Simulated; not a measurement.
Geometry optimisation, DFT PBEsol, scalar-relativistic, plane waves, PAW.

input.yaml

```yaml
crystal:
  lattice:
    - [0.0, 5.3043, 5.3043]
    - [5.3043, 0.0, 5.3043]
    - [5.3043, 5.3043, 0.0]
  atoms:
    - { symbol: Ca, position: [0.0, 0.0, 0.0] }
    - { symbol: F, position: [0.125, 0.125, 0.125] }
    - { symbol: F, position: [0.375, 0.375, 0.375] }
    - { symbol: Ca, position: [0.0, 0.0, 0.5] }
    - { symbol: F, position: [0.125, 0.125, 0.625] }
    - { symbol: F, position: [0.375, 0.375, 0.875] }
    - { symbol: Ca, position: [0.0, 0.5, 0.0] }
    - { symbol: F, position: [0.125, 0.625, 0.125] }
    - { symbol: F, position: [0.375, 0.875, 0.375] }
    - { symbol: Ca, position: [0.0, 0.5, 0.5] }
    - { symbol: F, position: [0.125, 0.625, 0.625] }
    - { symbol: F, position: [0.375, 0.875, 0.875] }
    - { symbol: Ca, position: [0.5, 0.0, 0.0] }
    - { symbol: F, position: [0.625, 0.125, 0.125] }
    - { symbol: F, position: [0.875, 0.375, 0.375] }
    - { symbol: Ca, position: [0.5, 0.0, 0.5] }
    - { symbol: F, position: [0.625, 0.125, 0.625] }
    - { symbol: F, position: [0.875, 0.375, 0.875] }
    - { symbol: Ca, position: [0.5, 0.5, 0.0] }
    - { symbol: F, position: [0.625, 0.625, 0.125] }
    - { symbol: F, position: [0.875, 0.875, 0.375] }
    - { symbol: Ca, position: [0.5, 0.5, 0.5] }
    - { symbol: F, position: [0.625, 0.625, 0.625] }
    - { symbol: F, position: [0.875, 0.875, 0.875] }
    - { symbol: Li, position: [0.6860901, 0.8097775, 0.3117164], spin: 1.0 }
magnetization:
  spin_polarized: true
basis:
  ecutwfc: 420.0
kpoints:
  mp_grid: { grid: [2, 2, 2] }
hamiltonian:
  xc: pbesol
  pseudopotentials: { kind: paw, paw: { folder: soft_1 } }
scf:
  occupations: { method: fermi_dirac, width: 0.05 }
  lower_state_search: "off"
relax:
  f_tol: 0.08
  max_steps: 25
  adjacent_minimum: "off"
```

Run as:

```bash
$ dft run input.yaml --threads 4 --pin off --max-ram 10240MiB --backend cpu --events-out ev --progress --plain --runs-dir out
```

Problem. Where does it end, and by what steps?

Solution. It converged. Limits of this set-up: coarse k mesh, PAW files made for another functional, a small cell, in which the defect meets its images, a typed lattice constant that wasn't relaxed here. After 4 steps the energy has fallen by 0.902 eV; Ca16 moved furthest, 0.30 Å.

```tsv
step	energy less start (eV)	largest force component (eV/Å)	accepted
0	0.0000	3.970	yes
1	-0.6983	1.880	yes
2	-0.8796	0.265	yes
3	-0.8765	0.394	no
4	-0.9023	0.043	yes
```

```xyz
25
Lattice="0.0000 5.3043 5.3043 5.3043 0.0000 5.3043 5.3043 5.3043 0.0000" Properties=species:S:1:pos:R:3
Ca -0.027 0.000 0.003
F 1.303 1.337 1.314
F 3.998 3.955 4.000
Ca 2.584 2.652 0.000
F 3.998 3.956 1.303
F 6.608 6.641 3.989
Ca 2.742 -0.001 2.651
F 3.920 1.400 4.052
F 6.654 4.046 6.698
Ca 5.277 2.656 2.652
F 6.608 3.967 3.989
F 9.302 6.652 6.607
Ca -0.027 2.646 2.652
F 1.351 4.046 3.909
F 3.920 6.704 6.555
Ca 2.950 5.304 2.652
F 3.998 6.652 4.000
F 6.608 9.271 6.619
Ca 2.584 2.652 5.304
F 3.921 3.904 6.556
F 6.656 6.562 9.214
Ca 5.277 5.304 5.298
F 6.655 6.562 6.698
F 9.224 9.208 9.356
Li 5.952 5.302 7.952
```

Whether the end is a true minimum wasn't checked by a vibrational analysis.

The run took 51 s on 4 threads of Arm Neoverse V2, on a shared host, peak memory 1.3 GiB.
